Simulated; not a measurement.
**MgAl2S4: a trial structure relaxed**

Aim: relax MgAl2S4 from this start, K2PdBr4 type (P4/mmm, No. 123), and see where it ends.

Computed with an electronic-structure code (DFT PBE, scalar-relativistic, plane waves, PAW, unless a step's input says otherwise).

### 1 The structure to begin with

The structure is tetragonal, space group P4/mmm (No. 123). The conventional cell has a = 6.239 Å, b = 6.239 Å, c = 3.629 Å, α = 90.00°, β = 90.00°, γ = 90.00°. Around Mg (site symmetry 4/mmm) lie 4 S at 2.06 Å. Al (site symmetry mmm) has 8 S at 2.86 Å in its first shell of neighbours. S (site symmetry m2m) is surrounded by 1 Mg at 2.06 Å and 4 Al at 2.86 Å.

As a file:

```
Mg Al S
1.0
     6.23935    0.00000    0.00000
     0.00000    6.23935    0.00000
     0.00000    0.00000    3.62874
Mg Al S
1 2 4
Direct
  0.00000 0.00000 0.00000
  0.50000 0.00000 0.50000
  0.00000 0.50000 0.50000
  0.23323 0.23323 0.00000
  0.76677 0.23323 0.00000
  0.76677 0.76677 0.00000
  0.23323 0.76677 0.00000
```

This is candidate A: K2PdBr4 type (P4/mmm, No. 123).

### 2 A first look at the start (candidate A)

Input file input.yaml:

```yaml
crystal:
  lattice:
    - [6.239351712, 0.0, 0.0]
    - [0.0, 6.239351712, 0.0]
    - [0.0, 0.0, 3.6287443011]
  atoms:
    - { symbol: Mg, position: [0.0, 0.0, 0.0] }
    - { symbol: Al, position: [0.5, 0.0, 0.5] }
    - { symbol: Al, position: [0.0, 0.5, 0.5] }
    - { symbol: S, position: [0.23323, 0.23323, 0.0] }
    - { symbol: S, position: [0.76677, 0.23323, 0.0] }
    - { symbol: S, position: [0.76677, 0.76677, 0.0] }
    - { symbol: S, position: [0.23323, 0.76677, 0.0] }
basis:
  ecutwfc: 420
kpoints:
  mp_grid: { grid: [4, 4, 6] }
hamiltonian:
  xc: pbe
scf:
  occupations: { method: gaussian, width: 0.1 }
  lower_state_search: "off"
output:
  forces: true
  stress: true
  eigenvalues: true
```

On the command line:

```bash
$ dft run input.yaml --threads 1 --pin off --max-ram 2560MiB --backend cpu --events-out ev --progress --plain --runs-dir out
```

The log of the run (excerpt; [...] marks lines left out):

```text
[...]
SCF converged after 6 iterations
Free energy (F): -6605.179019 eV
[...]
E sigma→0 (E₀):  -6605.173844 eV
Entropy (-TS):   -0.010351 eV (-1.479 meV/atom)
Fermi energy:    5.650525 eV
[...]
--- Forces (eV/Å), atoms counted from 1 ---
  atom   1  Mg    -0.00000000     0.00000000     0.00000000
  atom   2  Al    -0.00000000     0.00000000     0.00000000
  atom   3  Al     0.00000000     0.00000000     0.00000000
  atom   4  S      3.83851758     3.83851758     0.00000000
  atom   5  S     -3.83851758     3.83851758     0.00000000
  atom   6  S     -3.83851758    -3.83851758     0.00000000
  atom   7  S      3.83851758    -3.83851758     0.00000000
[...]
--- Stress (GPa, compression-positive) ---
       20.733305       0.000000       0.000000
        0.000000      20.733305       0.000000
        0.000000       0.000000     -11.176224
  P = ⅓ Tr σ = 10.0968 GPa (100.968 kbar)
--- Band table (eV; the first three rows and the last of 24) ---
  k-point 0: bands = ["-68.4517", "-35.2461", "-35.2235", "-35.2235", "-8.4683", "-6.8958", "-6.8958", "-5.6418", "-1.7750", "0.2042", "1.1421", "1.1421", "3.0276", "3.7339", "4.3098", "4.3098", "5.0929", "5.0929", "5.4203", "5.7678", "6.0575", "7.7131", "8.1082", "8.7475", "8.7475", [...]
[...]
```

Run time: 5.1 s. Hardware: 1 thread of Arm Neoverse V2, shared host; peak memory 0.38 GiB.

From the probe: pressure 10.1 GPa, largest force 5.43 eV/Å, gap on this mesh none (metal). With stress or forces this large, a rough relaxation on a coarse mesh goes ahead of the careful one.

### 3 A loose first relaxation (candidate A)

Changes to input.yaml since step 2:

```diff
@@ -26 +26,6 @@
   eigenvalues: true
+relax:
+  adjacent_minimum: "off"
+  f_tol: 0.04
+  max_steps: 70
+  cell: { stress_tol: 0.4 }
```

On the command line:

```bash
$ dft run input.yaml --threads 1 --pin off --max-ram 2560MiB --backend cpu --events-out ev --progress --plain --runs-dir out
```

The log of the run:

```text
Warning: RAYON_NUM_THREADS=1 ignored (pool sized by the plan → 1); use --threads N
Engine: dft, aarch64-unknown-linux-gnu
Pseudopotentials: kind: paw
Pseudopotential: Mg, paw, valence charge 10, recommended cutoff 420 eV (normal), Mg.paw
Pseudopotential: Al, paw, valence charge 3, recommended cutoff 420 eV (normal), Al.paw
Pseudopotential: S, paw, valence charge 6, recommended cutoff 420 eV (normal), S.paw
Functional definition: PBE
  parameter kappa = 0.804
  parameter beta = 0.06672455060314922
  exchange = pbe_x(kappa = kappa, mu = beta*pi^2/3)
  correlation = pbe_c(beta = beta)
Crystal: 7 atoms, lattice volume = 141.265 Å³
Basis set: ecut = 420 eV, 2737 PW (Γ), exchange–correlation on 90×90×50 points (8 copies of the dense FFT grid, shifted against one another)
Bands: 27, of which v1, the nominal top of the filled ones, is band 20 counted from 1 (19 counted from 0)
Symmetry: 16 space group operations
Space group: P4/mmm (ITA 123), of the structure as read, at distance tolerance 5.2e-5 Å
k-points: 24 of 96
Non-local potential: Mg, projectors of the file, l = 0: 3, l = 1: 2, l = 2: 1
Non-local potential: Al, projectors of the file, l = 0: 2, l = 1: 2, l = 2: 1
Non-local potential: S, projectors of the file, l = 0: 2, l = 1: 2, l = 2: 2
PAW form: soft (Blöchl's): semilocal exchange-correlation on the pseudo side does not see the compensation charge
PAW one-centre angular grid: Mg, 110 points (default); XC on 64 Gauss nodes
PAW one-centre angular grid: Al, 110 points (default); XC on 64 Gauss nodes
PAW one-centre angular grid: S, 110 points (default); XC on 64 Gauss nodes
Initial density: superposition of atomic densities (neutral atoms: chi_scale 0, normalization atom), corrected by the library's trained network
Initial wavefunctions: pseudopotential atomic-orbital guess
Functional: x = pbe(κ = 0.804, μ = 0.2195149727645171), c = pbe(β = 0.06672455060314922)
SCF iter   1: F=—  HF=-6605.184004 eV  |F-HF|=—  |Δ(HF+E_count)|=         —  Δρ=2.72e-3  dr2=1.34e-2  ethr=1.77e-3  ⟨swp⟩=6.5  Hψ=3250  notcnv=0  defer=5
preconditioner: auto → LDOS  [metal: Δε(μ)=0.081 eV  Ē_g=8.440 eV  σ=0.100 eV  W_gap=0.41  n_scr=22 (ndim 8)  ℏωp=17.7 eV  f_vac=0.030  D(μ)=1.89/eV (n_scr^D=8)  β→1.0]
SCF iter   2: F=—  HF=-6605.180024 eV  |F-HF|=—  |Δ(HF+E_count)|=   3.98e-3  Δρ=1.13e-3  dr2=2.87e-3  ethr=3.36e-5  ⟨swp⟩=2.0  Hψ=1296  notcnv=0  defer=7
SCF iter   3: F=—  HF=-6605.179210 eV  |F-HF|=—  |Δ(HF+E_count)|=   8.14e-4  Δρ=2.25e-4  dr2=1.42e-4  ethr=7.18e-6  ⟨swp⟩=2.0  Hψ=941  notcnv=0  defer=7
SCF iter   4: F=—  HF=-6605.179200 eV  |F-HF|=—  |Δ(HF+E_count)|=   9.57e-6  Δρ=7.76e-5  dr2=2.45e-5  ethr=3.56e-7  ⟨swp⟩=2.0  Hψ=907  notcnv=0  defer=7
SCF iter   5: F=—  HF=-6605.179019 eV  |F-HF|=—  |Δ(HF+E_count)|=   1.81e-4  Δρ=1.56e-5  dr2=6.32e-7  ethr=6.12e-8  ⟨swp⟩=2.0  Hψ=893  notcnv=0  defer=7
SCF iter   6: F=-6605.179019 eV  HF=-6605.179019 eV  |F-HF|=7.31e-9  |Δ(HF+E_count)|=   1.92e-7  Δρ=2.68e-6  dr2=8.90e-9  ethr=2.50e-10  ⟨swp⟩=9.9  Hψ=3452  notcnv=0
SCF 1 converged in 6 iterations: F = -6605.179019 eV  dr2 = 8.90e-9
relax step   1: F+E_penalty+E_count = -6605.17901949 eV  Δ(F+E_penalty+E_count) = +0.000e0 eV  max|allowed force component| = 3.839e0 eV/Å  Δτ_max = 0.0000 Å  P = +10.097 GPa  Ω = 141.265 Å³  (6 SCF iters, dr2 threshold 1.00e-7 eV, accepted)
Crystal: 7 atoms, lattice volume = 137.041 Å³
Basis set: ecut = 420 eV, 2663 PW (Γ), exchange–correlation on 90×90×50 points (8 copies of the dense FFT grid, shifted against one another)
Initial density: handed on by an earlier stage of this run
Initial wavefunctions: those handed on with the density
iter 1 solved again at ethr=3.78e-4 eV; its pass at ethr=3.10e-3 eV (dr2=1.51e-1 eV) is discarded
SCF iter   1: F=—  HF=-6608.112452 eV  |F-HF|=—  |Δ(HF+E_count)|=         —  Δρ=1.10e-2  dr2=1.55e-1  ethr=3.78e-4  ⟨swp⟩=1.1  Hψ=3731  notcnv=0
preconditioner: auto → LDOS  [metal: Δε(μ)=0.073 eV  Ē_g=8.416 eV  σ=0.100 eV  W_gap=0.36  n_scr=22 (ndim 8)  ℏωp=17.9 eV  f_vac=0.013  D(μ)=2.94/eV (n_scr^D=10)  β→1.0]
SCF iter   2: F=—  HF=-6608.062511 eV  |F-HF|=—  |Δ(HF+E_count)|=   4.99e-2  Δρ=3.08e-3  dr2=8.48e-3  ethr=3.78e-4  ⟨swp⟩=2.0  Hψ=1188  notcnv=0
SCF iter   3: F=—  HF=-6608.061952 eV  |F-HF|=—  |Δ(HF+E_count)|=   5.59e-4  Δρ=5.80e-4  dr2=4.48e-4  ethr=2.12e-5  ⟨swp⟩=2.1  Hψ=1175  notcnv=0
SCF iter   4: F=—  HF=-6608.061634 eV  |F-HF|=—  |Δ(HF+E_count)|=   3.19e-4  Δρ=1.13e-4  dr2=1.60e-5  ethr=1.12e-6  ⟨swp⟩=2.0  Hψ=1036  notcnv=0
SCF iter   5: F=—  HF=-6608.061634 eV  |F-HF|=—  |Δ(HF+E_count)|=   5.77e-7  Δρ=3.13e-5  dr2=1.12e-6  ethr=4.01e-8  ⟨swp⟩=2.0  Hψ=1106  notcnv=0
SCF iter   6: F=-6608.061634 eV  HF=-6608.061634 eV  |F-HF|=7.56e-8  |Δ(HF+E_count)|=   1.79e-7  Δρ=6.16e-6  dr2=1.09e-7  ethr=1.75e-9  ⟨swp⟩=6.7  Hψ=2863  notcnv=0
SCF 2 converged in 6 iterations: F = -6608.061634 eV  dr2 = 1.09e-7
relax step   2: F+E_penalty+E_count = -6608.06163416 eV  Δ(F+E_penalty+E_count) = -2.883e0 eV  max|allowed force component| = 8.178e-1 eV/Å  Δτ_max = 0.1908 Å  P = +1.144 GPa  Ω = 137.041 Å³  energy of the carried Pulay correction = +3.512e-4 eV  (6 SCF iters, dr2 threshold 7.00e-7 eV, accepted)
Crystal: 7 atoms, lattice volume = 132.178 Å³
Basis set: ecut = 420 eV, 2575 PW (Γ), exchange–correlation on 90×90×50 points (8 copies of the dense FFT grid, shifted against one another)
iter 1 solved again at ethr=6.43e-5 eV; its pass at ethr=3.10e-3 eV (dr2=2.57e-2 eV) is discarded
SCF iter   1: F=—  HF=-6608.345600 eV  |F-HF|=—  |Δ(HF+E_count)|=         —  Δρ=3.70e-3  dr2=2.50e-2  ethr=6.43e-5  ⟨swp⟩=2.0  Hψ=3773  notcnv=0
preconditioner: auto → LDOS  [metal: Δε(μ)=0.019 eV  Ē_g=8.550 eV  σ=0.100 eV  W_gap=0.11  n_scr=30 (ndim 8)  ℏωp=18.3 eV  f_vac=0.011  D(μ)=4.90/eV (n_scr^D=38)  β→1.0]
SCF iter   2: F=—  HF=-6608.340509 eV  |F-HF|=—  |Δ(HF+E_count)|=   5.09e-3  Δρ=1.21e-3  dr2=2.44e-3  ethr=6.25e-5  ⟨swp⟩=2.0  Hψ=974  notcnv=0
SCF iter   3: F=—  HF=-6608.340162 eV  |F-HF|=—  |Δ(HF+E_count)|=   3.47e-4  Δρ=3.48e-4  dr2=2.80e-4  ethr=6.10e-6  ⟨swp⟩=2.0  Hψ=953  notcnv=0
SCF iter   4: F=—  HF=-6608.339965 eV  |F-HF|=—  |Δ(HF+E_count)|=   1.97e-4  Δρ=1.12e-4  dr2=2.74e-5  ethr=7.01e-7  ⟨swp⟩=2.0  Hψ=971  notcnv=0
SCF iter   5: F=—  HF=-6608.339961 eV  |F-HF|=—  |Δ(HF+E_count)|=   3.68e-6  Δρ=2.33e-5  dr2=1.15e-6  ethr=6.85e-8  ⟨swp⟩=2.3  Hψ=978  notcnv=0
SCF iter   6: F=-6608.339961 eV  HF=-6608.339961 eV  |F-HF|=8.66e-10  |Δ(HF+E_count)|=   1.18e-7  Δρ=5.31e-6  dr2=2.80e-8  ethr=1.75e-9  ⟨swp⟩=6.0  Hψ=2833  notcnv=0
SCF 3 converged in 6 iterations: F = -6608.339961 eV  dr2 = 2.80e-8
relax step   3: F+E_penalty+E_count = -6608.33996113 eV  Δ(F+E_penalty+E_count) = -2.783e-1 eV  max|allowed force component| = 3.277e-1 eV/Å  Δτ_max = 0.0358 Å  P = +1.118 GPa  Ω = 132.178 Å³  energy of the carried Pulay correction = +7.689e-4 eV  (6 SCF iters, dr2 threshold 7.00e-7 eV, accepted)
Crystal: 7 atoms, lattice volume = 131.181 Å³
Basis set: ecut = 420 eV, 2559 PW (Γ), exchange–correlation on 90×90×50 points (8 copies of the dense FFT grid, shifted against one another)
iter 1 solved again at ethr=2.38e-5 eV; its pass at ethr=3.10e-3 eV (dr2=9.50e-3 eV) is discarded
SCF iter   1: F=—  HF=-6608.377688 eV  |F-HF|=—  |Δ(HF+E_count)|=         —  Δρ=2.25e-3  dr2=1.01e-2  ethr=2.38e-5  ⟨swp⟩=2.0  Hψ=3419  notcnv=0
preconditioner: auto → Kerker (q_TF=auto, 2.238 Å⁻¹)  [metal: Δε(μ)=0.015 eV  Ē_g=8.570 eV  σ=0.100 eV  W_gap=0.09  n_scr=30 (ndim 8)  ℏωp=18.3 eV  f_vac=0.010  D(μ)=4.23/eV (n_scr^D=38)]
SCF iter   2: F=—  HF=-6608.375768 eV  |F-HF|=—  |Δ(HF+E_count)|=   1.92e-3  Δρ=1.27e-3  dr2=3.68e-3  ethr=2.38e-5  ⟨swp⟩=1.0  Hψ=648  notcnv=0
SCF iter   3: F=—  HF=-6608.374758 eV  |F-HF|=—  |Δ(HF+E_count)|=   1.01e-3  Δρ=2.22e-4  dr2=1.58e-4  ethr=9.20e-6  ⟨swp⟩=2.3  Hψ=1002  notcnv=0
SCF iter   4: F=—  HF=-6608.374981 eV  |F-HF|=—  |Δ(HF+E_count)|=   2.24e-4  Δρ=8.42e-5  dr2=1.61e-5  ethr=3.94e-7  ⟨swp⟩=2.2  Hψ=1046  notcnv=0
SCF iter   5: F=—  HF=-6608.374985 eV  |F-HF|=—  |Δ(HF+E_count)|=   3.59e-6  Δρ=3.25e-5  dr2=3.09e-6  ethr=4.02e-8  ⟨swp⟩=2.0  Hψ=1037  notcnv=0
SCF iter   6: F=—  HF=-6608.374987 eV  |F-HF|=—  |Δ(HF+E_count)|=   1.87e-6  Δρ=1.22e-5  dr2=7.91e-7  ethr=1.75e-9  ⟨swp⟩=6.7  Hψ=2937  notcnv=0
SCF iter   7: F=-6608.374987 eV  HF=-6608.374987 eV  |F-HF|=8.11e-9  |Δ(HF+E_count)|=   5.92e-7  Δρ=4.39e-6  dr2=6.80e-8  ethr=1.75e-9  ⟨swp⟩=5.0  Hψ=2444  notcnv=0
SCF 4 converged in 7 iterations: F = -6608.374987 eV  dr2 = 6.80e-8
relax step   4: F+E_penalty+E_count = -6608.37498737 eV  Δ(F+E_penalty+E_count) = -3.503e-2 eV  max|allowed force component| = 4.443e-2 eV/Å  Δτ_max = 0.0365 Å  P = +0.671 GPa  Ω = 131.181 Å³  energy of the carried Pulay correction = +8.564e-4 eV  (7 SCF iters, dr2 threshold 7.00e-7 eV, accepted)
Crystal: 7 atoms, lattice volume = 131.888 Å³
Basis set: ecut = 420 eV, 2583 PW (Γ), exchange–correlation on 90×90×50 points (8 copies of the dense FFT grid, shifted against one another)
iter 1 solved again at ethr=3.54e-6 eV; its pass at ethr=3.10e-3 eV (dr2=1.42e-3 eV) is discarded
SCF iter   1: F=—  HF=-6608.379421 eV  |F-HF|=—  |Δ(HF+E_count)|=         —  Δρ=8.34e-4  dr2=1.29e-3  ethr=3.54e-6  ⟨swp⟩=2.0  Hψ=3323  notcnv=0
preconditioner: auto → LDOS  [metal: Δε(μ)=0.019 eV  Ē_g=8.551 eV  σ=0.100 eV  W_gap=0.11  n_scr=30 (ndim 8)  ℏωp=18.3 eV  f_vac=0.011  D(μ)=4.58/eV (n_scr^D=38)  β→1.0]
SCF iter   2: F=—  HF=-6608.379206 eV  |F-HF|=—  |Δ(HF+E_count)|=   2.15e-4  Δρ=4.78e-4  dr2=5.16e-4  ethr=3.22e-6  ⟨swp⟩=2.0  Hψ=1028  notcnv=0
SCF iter   3: F=—  HF=-6608.379334 eV  |F-HF|=—  |Δ(HF+E_count)|=   1.28e-4  Δρ=8.32e-5  dr2=2.11e-5  ethr=1.29e-6  ⟨swp⟩=2.0  Hψ=930  notcnv=0
SCF iter   4: F=-6608.379330 eV  HF=-6608.379330 eV  |F-HF|=1.21e-7  |Δ(HF+E_count)|=   4.27e-6  Δρ=2.05e-5  dr2=6.29e-7  ethr=1.75e-9  ⟨swp⟩=4.9  Hψ=3110  notcnv=0
SCF 5 converged in 4 iterations: F = -6608.379330 eV  dr2 = 6.29e-7
relax step   5: F+E_penalty+E_count = -6608.37932959 eV  Δ(F+E_penalty+E_count) = -4.342e-3 eV  max|allowed force component| = 3.649e-3 eV/Å  Δτ_max = 0.0006 Å  P = +0.174 GPa  Ω = 131.888 Å³  energy of the carried Pulay correction = +7.943e-4 eV  (4 SCF iters, dr2 threshold 7.00e-7 eV, accepted)
Basis set: ecut = 420 eV, 2583 PW (Γ), exchange–correlation on 90×90×48 points (8 copies of the dense FFT grid, shifted against one another)
Initial wavefunctions: pseudopotential atomic-orbital guess (no wavefunctions were taken with the density)
iter 1 solved again at ethr=2.13e-7 eV; its pass at ethr=3.10e-3 eV (dr2=8.51e-5 eV) is discarded
SCF iter   1: F=—  HF=-6608.378782 eV  |F-HF|=—  |Δ(HF+E_count)|=         —  Δρ=4.48e-5  dr2=6.96e-7  ethr=2.13e-7  ⟨swp⟩=3.1  Hψ=5072  notcnv=0
preconditioner: auto → LDOS  [metal: Δε(μ)=0.024 eV  Ē_g=8.553 eV  σ=0.100 eV  W_gap=0.13  n_scr=30 (ndim 8)  ℏωp=18.3 eV  f_vac=0.011  D(μ)=4.69/eV (n_scr^D=38)  β→1.0]
SCF iter   2: F=—  HF=-6608.379094 eV  |F-HF|=—  |Δ(HF+E_count)|=   3.12e-4  Δρ=6.70e-6  dr2=8.01e-8  ethr=1.74e-9  ⟨swp⟩=2.0  Hψ=1089  notcnv=0
SCF iter   3: F=—  HF=-6608.379094 eV  |F-HF|=—  |Δ(HF+E_count)|=   1.37e-9  Δρ=2.65e-6  dr2=1.15e-8  ethr=2.00e-10  ⟨swp⟩=2.2  Hψ=1069  notcnv=0
SCF iter   4: F=-6608.379094 eV  HF=-6608.379094 eV  |F-HF|=7.00e-10  |Δ(HF+E_count)|=   2.37e-9  Δρ=7.56e-7  dr2=1.25e-9  ethr=1.12e-11  ⟨swp⟩=6.6  Hψ=2670  notcnv=0
SCF 6 converged in 4 iterations: F = -6608.379094 eV  dr2 = 1.25e-9
relax step   6: F+E_penalty+E_count = -6608.37909405 eV  Δ(F+E_penalty+E_count) = +2.355e-4 eV  max|allowed force component| = 3.580e-3 eV/Å  Δτ_max = 0.0000 Å  P = +0.173 GPa  Ω = 131.888 Å³  stress off target by 3.50e-1 GPa  SCF on the basis re-selected at this cell (its energy is not comparable with the rows above)  (4 SCF iters)
basis re-selected at this cell: Δ(F+E_penalty+E_count) = +2.355e-4 eV, ΔP = -0.001 GPa vs the last step (what re-selecting the basis moved, of the pressure what is left beyond the Pulay correction that the steps carried, after the strain that the cell walked since its last selection, with what the two solves' SCF thresholds leave and, on support functions, any second-order correction that the steps lacked; it is no measure of the basis error at this ecutwfc). The dense FFT grid was sized anew with the basis: this SCF ran on 45×45×24 points, the steps before it on 45×45×25, so part of this shift can come from that change (see relax.cell in the input reference). This SCF's stress stands 3.50e-1 GPa from its target on what of the cell is left free (relax.cell.stress_tol is 4.00e-1 GPa) and its largest allowed force component is 3.58e-3 eV/Å (relax.f_tol is 4.00e-2 eV/Å): within both
SCF converged after 4 iterations
Free energy (F): -6608.379094 eV
Harris-Foulkes:  -6608.379094 eV  (|F-HF|=7.00e-10)
Internal energy: -6608.355653 eV  (E = F + TS)
E sigma→0 (E₀):  -6608.367373 eV
Entropy (-TS):   -0.023441 eV (-3.349 meV/atom)
Fermi energy:    6.393709 eV
--- Per-component energies (eV) ---
  E_band       = -315.688133
  E_kinetic    = 544.897888
  E_local      = -2358.430773  (includes V_loc(G=0)·N_el)
  E_nonlocal   = 229.728777
  E_hartree    = 882.007959
  E_xc         = -495.484067
  E_vxc        = -443.435122  (∫ρ·V_xc dr)
  E_paw        = -3626.112538  (= ΣΔE_a)
  E_vpaw       = -52.464337  (= ΣTr[D̂ρ^β])
  E_aug_tail   = -0.000001  (compensation charges beyond the density's cutoff)
  E_ewald      = -1784.962899
  E_smearing   = -0.023441  (= −TS)
  E_closure    = 0.000000  (closes the sum)
  Σ components = -6608.379094   (vs F -6608.379094, Δ=0.00e0)
--- Forces (eV/Å), atoms counted from 1 ---
  atom   1  Mg    -0.00000000     0.00000000     0.00000000
  atom   2  Al     0.00000000     0.00000000     0.00000000
  atom   3  Al     0.00000000     0.00000000     0.00000000
  atom   4  S      0.00358037     0.00358037    -0.00000000
  atom   5  S     -0.00358037     0.00358037    -0.00000000
  atom   6  S     -0.00358037    -0.00358037     0.00000000
  atom   7  S      0.00358037    -0.00358037     0.00000000
  max |Σ_I F_I| component: 3.47e-18 eV/Å
--- Stress (GPa, compression-positive) ---
        0.349759      -0.000000       0.000000
       -0.000000       0.349759       0.000000
        0.000000       0.000000      -0.180991
  P = ⅓ Tr σ = 0.1728 GPa (1.728 kbar)
--- Band table (eV; the first three rows and the last of 24) ---
  k-point 0: bands = ["-68.7286", "-35.5873", "-35.4350", "-35.4350", "-7.6077", "-6.2352", "-6.2352", "-5.1386", "-1.4573", "0.8540", "1.4743", "1.4743", "4.2759", "5.2297", "5.5741", "5.5741", "6.1568", "6.2063", "6.2063", "6.5233", "7.0062", "8.5777", "10.1457", "10.1457", "10.2098", "11.6735", "11.7295"]
  k-point 1: bands = ["-68.7284", "-35.5905", "-35.4347", "-35.4347", "-7.3797", "-6.0436", "-6.0436", "-4.9671", "-1.1250", "1.0967", "1.7204", "1.7204", "2.8870", "4.7114", "4.7114", "5.3430", "5.7259", "5.7259", "5.8759", "6.3194", "6.6304", "7.9378", "9.1952", "11.0593", "11.0593", "11.6845", "11.8948"]
  k-point 2: bands = ["-68.7281", "-35.5970", "-35.4341", "-35.4341", "-6.8321", "-5.5991", "-5.5991", "-4.5775", "-0.2100", "0.7134", "1.7405", "2.3288", "2.3288", "2.7259", "2.7259", "4.1608", "5.1289", "6.0709", "6.0709", "6.2968", "6.6859", "6.8552", "8.4804", "9.1797", "9.1797", "10.7743", "12.1101"]
  k-point 23: bands = ["-68.7279", "-35.6002", "-35.4338", "-35.4338", "-5.5777", "-5.5500", "-5.5500", "-5.3730", "0.8972", "0.8972", "1.5736", "1.7104", "2.9797", "2.9797", "3.5084", "4.0708", "4.2087", "4.3572", "4.4059", "4.4059", "7.0747", "7.0747", "8.7516", "8.7947", "9.1107", "11.1359", "11.1359"]
--- Relaxed structure (5 steps of the walk, 5 accepted, 1 SCFs on fresh bases) ---
  F+E_penalty+E_count = -6608.37909405 eV   max|allowed force component| = 3.580e-3 eV/Å   (the final SCF, on the basis selected at the relaxed cell)
  cell:  # Å, volume = 131.8876 Å³
    - [6.361137296042658, -1.153643234558928e-33, 0.0]
    - [-1.153643234558928e-33, 6.361137296042658, 0.0]
    - [0.0, 0.0, 3.259375360058759]
  atoms:
    - { symbol: Mg, position: [-7.831990089640933e-19, -2.35828544696002e-19, 0.0] }
    - { symbol: Al, position: [0.5, -2.3582854469600227e-19, 0.5000000000000001] }
    - { symbol: Al, position: [-7.831990089640911e-19, 0.5, 0.5000000000000001] }
    - { symbol: S, position: [0.26298965974844357, 0.2629896597484435, 0.0] }
    - { symbol: S, position: [0.7370103402515567, 0.2629896597484435, 0.0] }
    - { symbol: S, position: [0.7370103402515567, 0.7370103402515564, 0.0] }
    - { symbol: S, position: [0.2629896597484435, 0.7370103402515564, 0.0] }
```

It took 35 s on 1 thread of Arm Neoverse V2, shared host; peak memory 0.41 GiB.

Step by step:

```csv
step,E - E(step 1) (eV/cell),largest force component (eV/Å),pressure (GPa),volume (Å³)
1,0.0000,3.8385,10.10,141.27
2,-2.8826,0.8178,1.14,137.04
3,-3.1609,0.3277,1.12,132.18
4,-3.1960,0.0444,0.67,131.18
5,-3.2003,0.0036,0.17,131.89
6,-3.2001,0.0036,0.17,131.89
```

Step 1 is the start. Step 6 repeats the geometry before it on a plane-wave basis chosen anew for that cell, so its energy need not be comparable with the rows above.

|  | before | after | change |
| --- | --- | --- | --- |
| a (Å) | 6.239 | 6.361 | +2.0 % |
| b (Å) | 6.239 | 6.361 | +2.0 % |
| c (Å) | 3.629 | 3.259 | -10.2 % |
| volume (Å³/atom) | 20.18 | 18.84 | -6.6 % |
| shortest distance (Å) | 2.058 | 2.366 | +15.0 % |
| space group (0.01 Å) | P4/mmm | P4/mmm | same |

The run keeps the 16 symmetry operations of the start, so it could not have lowered the symmetry.

[end of part 1 of 2]
